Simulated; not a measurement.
# ScAg: response to strain

ScAg is deformed so: equal xx and yy strain of +1 %. What stress and forces result, by LAPW, PAW and all-electron datasets made for the crystal?

Computed with an electronic-structure code (DFT PBEsol, scalar-relativistic, unless a step's input says otherwise).

### 1 The starting structure

Symmetry: Pm-3m, No. 221, cubic system. Conventional cell: a = 3.412 Å, b = 3.412 Å, c = 3.412 Å, α = 90.00°, β = 90.00°, γ = 90.00°. Sc (site symmetry m-3m) has 8 Ag at 2.95 Å as nearest neighbours. Ag (site symmetry m-3m) has 8 Sc at 2.95 Å as nearest neighbours.

Coordinates:

```
Sc Ag
1.0
     3.41200    0.00000    0.00000
     0.00000    3.41200    0.00000
     0.00000    0.00000    3.41200
Sc Ag
1 1
Direct
  0.50000 0.50000 0.50000
  0.00000 0.00000 0.00000
```

Atoms are numbered in the order of the input: Sc1, Ag2.

### 2 The deformed structure

Space group Pm-3m before, P4/mmm after.

### 3 LAPW, all electrons

input.yaml reads:

```yaml
crystal:
  lattice:
    - [3.44612, 0.0, 0.0]
    - [0.0, 3.44612, 0.0]
    - [0.0, 0.0, 3.412]
  atoms:
    - { symbol: Sc, position: [0.5, 0.5, 0.5] }
    - { symbol: Ag, position: [0.0, 0.0, 0.0] }
kpoints:
  mp_grid: { grid: [10, 10, 10] }
  band_path:
    path:
      - [0.0, 0.0, 0.0]
      - [0.0, 0.5, 0.0]
      - [0.5, 0.5, 0.0]
      - [0.0, 0.0, 0.0]
      - [0.0, 0.0, 0.5]
      - [0.0, 0.5, 0.5]
      - [0.5, 0.5, 0.5]
      - [0.0, 0.0, 0.5]
      - [0.0, 0.5, 0.0]
    npoints: 5
scf:
  occupations: { method: fermi_dirac, width: 0.05 }
hamiltonian:
  xc: pbesol
  pseudopotentials: { kind: all_electron, lapw: { basis_error: 0.0005 } }
output:
  forces: true
  stress: true
  eigenvalues: true
```

Launch:

```console
$ dft run input.yaml --threads 1 --pin off --max-ram 3072MiB --backend cpu --events-out ev --progress --plain --runs-dir out
```

What it wrote (excerpt; [...] marks lines left out):

```text
LAPW: plane waves up to 7.732 Å⁻¹, error target 5.0e-4 eV per atom; small_component_spin mean_spin; Sc in spheres of 1.449 Å, 11 of its electrons in bands, Dirac shells []; Ag in spheres of 1.526 Å, 19 of its electrons in bands, Dirac shells []
[...]
Pseudopotentials: kind: all_electron
Pseudopotential: Sc, LAPW, valence charge 11, Koelling and Harmon's equation, gaussian nucleus
Pseudopotential: Ag, LAPW, valence charge 19, Koelling and Harmon's equation, gaussian nucleus
Functional definition: PBEsol
[...]
Crystal: 2 atoms, lattice volume = 40.520 Å³
Basis set: ecut = 227.7570008926018 eV, 305 PW (Γ), exchange–correlation at level 2
Bands: 19, of which v1, the nominal top of the filled ones, is band 15 counted from 1 (14 counted from 0)
Symmetry: 16 space group operations
Space group: P4/mmm (ITA 123), of the structure as read, at distance tolerance 3.4e-5 Å
k-points: 126 of 1000
[...]
SCF iter   1: F=—  HF=-165360.657028 eV  |F-HF|=—  |Δ(HF+E_count)|=         —  Δρ=2.56e-2  dr2=2.59e-1  ethr=8.60e-4  ⟨swp⟩=2.1  Hψ=17574  notcnv=0
[...]
the basis was enlarged: its passes take 133.4 KiB over the memory plan, 1 of 1 planned eigensolver slots
[...]
SCF iter  10: F=-165359.726721 eV  HF=-165359.726721 eV  |F-HF|=9.95e-9  |Δ(HF+E_count)|=   7.57e-9  Δρ=5.55e-6  dr2=1.84e-8  ethr=8.05e-10  ⟨swp⟩=2.0  Hψ=7165  notcnv=0
[...]
NSCF: frozen V_eff on 41 k-points
SCF converged after 10 iterations
Free energy (F): -165359.726721 eV
[...]
E sigma→0 (E₀):  -165359.719547 eV
Entropy (-TS):   -0.014347 eV (-7.174 meV/atom)
Fermi energy:    13.996752 eV
[...]
--- Forces (eV/Å), atoms counted from 1 ---
  atom   1  Sc    -0.00000000     0.00000000     0.00000000
  atom   2  Ag    -0.00000000    -0.00000000     0.00000000
[...]
--- Stress (GPa, compression-positive) ---
       -3.801326       0.000000       0.000000
        0.000000      -3.801326       0.000000
        0.000000       0.000000      -3.575465
  P = ⅓ Tr σ = -3.7260 GPa (-37.260 kbar)
--- Band table (eV; the first three rows and the last of 126) ---
  k-point 0: bands = ["-78.4452", "-41.9111", "-41.9111", "-41.9088", "-35.9180", "-14.5513", "-14.5513", "-14.5460", "7.2203", "8.4017", "8.4044", "9.3686", "9.3914", "9.3914", "14.5086", "14.5442", "16.6060", "16.6218", "16.6218"]
[...]
```

It took 29 s on 1 thread of Arm Neoverse V1, shared host; peak memory 0.5 GiB.

In short: pressure -3.73 GPa; no gap.

### 4 PAW on the default files

input.yaml reads:

```yaml
crystal:
  lattice:
    - [3.44612, 0.0, 0.0]
    - [0.0, 3.44612, 0.0]
    - [0.0, 0.0, 3.412]
  atoms:
    - { symbol: Sc, position: [0.5, 0.5, 0.5] }
    - { symbol: Ag, position: [0.0, 0.0, 0.0] }
kpoints:
  mp_grid: { grid: [10, 10, 10] }
scf:
  occupations: { method: fermi_dirac, width: 0.05 }
hamiltonian:
  xc: pbesol
  pseudopotentials: { kind: paw }
output:
  forces: true
  stress: true
  eigenvalues: true
  efg: { contact_densities: true }
```

Launch:

```console
$ dft run input.yaml --threads 1 --pin off --max-ram 3072MiB --backend cpu --events-out ev --progress --plain --runs-dir out
```

What it wrote (excerpt; [...] marks lines left out):

```text
Ag: output.efg is read without spin–orbit coupling, which moves field gradients at and beside such atoms by some per cent and up to a factor of two; PAW files take it under magnetization.noncollinear and magnetization.spin_orbit
[...]
Pseudopotentials: kind: paw
Pseudopotential: Sc, paw, valence charge 11, recommended cutoff 420 eV (normal)
Pseudopotential: Ag, paw, valence charge 19, recommended cutoff 420 eV (normal)
[... 1 set-up line as earlier in the session ...]
[...]
Crystal: 2 atoms, lattice volume = 40.520 Å³
Basis set: ecut = 420 eV, 775 PW (Γ), exchange–correlation on 48×48×48 points (8 copies of the dense FFT grid, shifted against one another)
Bands: 19, of which v1, the nominal top of the filled ones, is band 15 counted from 1 (14 counted from 0)
[... 2 set-up lines as earlier in the session ...]
k-points: 126 of 1000
[...]
  atom   1  Sc     0.00000000    -0.00000000     0.00000000
  atom   2  Ag     0.00000000    -0.00000000     0.00000000
[...]
--- Stress (GPa, compression-positive) ---
       -3.797101       0.000000       0.000000
        0.000000      -3.797101       0.000000
        0.000000       0.000000      -3.570439
  P = ⅓ Tr σ = -3.7215 GPa (-37.215 kbar)
--- PAW observables at the nuclei: V_zz in 10²¹ V/m², potentials from the cell's mean, atoms counted from 1 ---
  atom   1  Sc V_zz =    +0.063124   η = 0.0000   by run symmetry: allowed
            electrostatic potential = -2371.950675 V   contact ρ = 48429.938441 e/Å³
  atom   2  Ag V_zz =    +0.027855   η = 0.0000   by run symmetry: allowed
            electrostatic potential = -7477.639591 V   contact ρ = 947047.132764 e/Å³
--- Band table (eV; the first three rows and the last of 126) ---
  k-point 0: bands = ["-79.2408", "-42.7087", "-42.7087", "-42.7063", "-36.7076", "-15.3427", "-15.3427", "-15.3374", "6.4278", "7.6107", "7.6134", "8.5770", "8.5999", "8.5999", "13.7169", "13.7524", "15.8150", "15.8308", "15.8308"]
[...]
```

It took 6 s on 1 thread of Arm Neoverse V1, shared host; peak memory 0.41 GiB.

Read from it: pressure -3.72 GPa; no gap; Vzz Sc1 0.06 (η = 0.00), Ag2 0.03 (η = 0.00) (10²¹ V/m²).

### 5 Datasets made for this crystal

Edit input.yaml of step 4 so:

```diff
@@ -14,3 +14,3 @@
   xc: pbesol
-  pseudopotentials: { kind: paw }
+  pseudopotentials: { kind: all_electron, datasets: crystal }
 output:
```

Launch:

```console
$ dft run input.yaml --threads 1 --pin off --max-ram 3072MiB --backend cpu --events-out ev --progress --plain --runs-dir out
```

What it wrote (excerpt; [...] marks lines left out):

```text
[...]
band count auto-derived: 21 (N_el = 30.0; filled up to band 15; 19 by the electrons, moments and atoms)
Ag: output.efg is read without spin–orbit coupling, which moves field gradients at and beside such atoms by some per cent and up to a factor of two; PAW files take it under magnetization.noncollinear and magnetization.spin_orbit
[...]
[... 1 set-up line as earlier in the session ...]
Pseudopotential: Sc, paw, valence charge 11, recommended cutoff 260 eV (normal), Koelling and Harmon's equation, gaussian nucleus
Pseudopotential: Ag, paw, valence charge 19, recommended cutoff 260 eV (normal), Koelling and Harmon's equation, gaussian nucleus
[... 1 set-up line as earlier in the session ...]
[...]
Crystal: 2 atoms, lattice volume = 40.520 Å³
Basis set: ecut = 260 eV, 389 PW (Γ), exchange–correlation on 40×40×36 points (8 copies of the dense FFT grid, shifted against one another)
[...]
  atom   1  Sc    -0.00000000     0.00000000     0.00000000
  atom   2  Ag     0.00000000    -0.00000000     0.00000000
[...]
--- Stress (GPa, compression-positive) ---
       -3.799351       0.000000       0.000000
        0.000000      -3.799351       0.000000
        0.000000       0.000000      -3.573569
  P = ⅓ Tr σ = -3.7241 GPa (-37.241 kbar)
--- PAW observables at the nuclei: V_zz in 10²¹ V/m², potentials from the cell's mean, atoms counted from 1 ---
  atom   1  Sc V_zz =    +0.062684   η = 0.0000   by run symmetry: allowed
            electrostatic potential = -2370.528796 V   contact ρ = 48475.304127 e/Å³
  atom   2  Ag V_zz =    +0.030655   η = 0.0000   by run symmetry: allowed
            electrostatic potential = -7475.784451 V   contact ρ = 947040.629803 e/Å³
--- Band table (eV; the first three rows and the last of 126) ---
  k-point 0: bands = ["-78.4451", "-41.9110", "-41.9110", "-41.9088", "-35.9180", "-14.5513", "-14.5513", "-14.5460", "7.2203", "8.4016", "8.4043", "9.3687", "9.3915", "9.3915", "14.5086", "14.5441", "16.6059", "16.6217", "16.6217"]
[...]
```

It took 16 s on 1 thread of Arm Neoverse V1, shared host; peak memory 0.54 GiB.

This run gives: pressure -3.72 GPa; no gap; Vzz Sc1 0.06 (η = 0.00), Ag2 0.03 (η = 0.00) (10²¹ V/m²).

### 6 Side by side

Stress (GPa, compression positive):

```csv
method,xx,yy,zz,yz,xz,xy
LAPW,-3.80,-3.80,-3.58,0.00,0.00,0.00
PAW,-3.80,-3.80,-3.57,0.00,0.00,0.00
crystal datasets,-3.80,-3.80,-3.57,0.00,0.00,0.00
```

```
          method  pressure (GPa)  Vzz Sc1 (10²¹ V/m²)  Vzz Ag2 (10²¹ V/m²)  SCF cycles, all passes
            LAPW           -3.73                    –                    –                      10
             PAW           -3.72                 0.06                 0.03                       6
crystal datasets           -3.72                 0.06                 0.03                      11
```

### 7 Results

```
                                 quantity                                              value
                                 pressure  LAPW -3.73, PAW -3.72, crystal datasets -3.72 GPa
largest shear or deviatoric stress (LAPW)                                           0.15 GPa
```

**Reading.** The largest part of the stress beyond the pressure is 0.15 GPa in size, in the zz component; the atoms are carried along and not relaxed. No run of the undeformed cell stands beside it, so the pressure holds what the given cell had before the change. PAW: stress within 0.01 GPa of LAPW. Crystal datasets: stress within 0.01 GPa of LAPW.
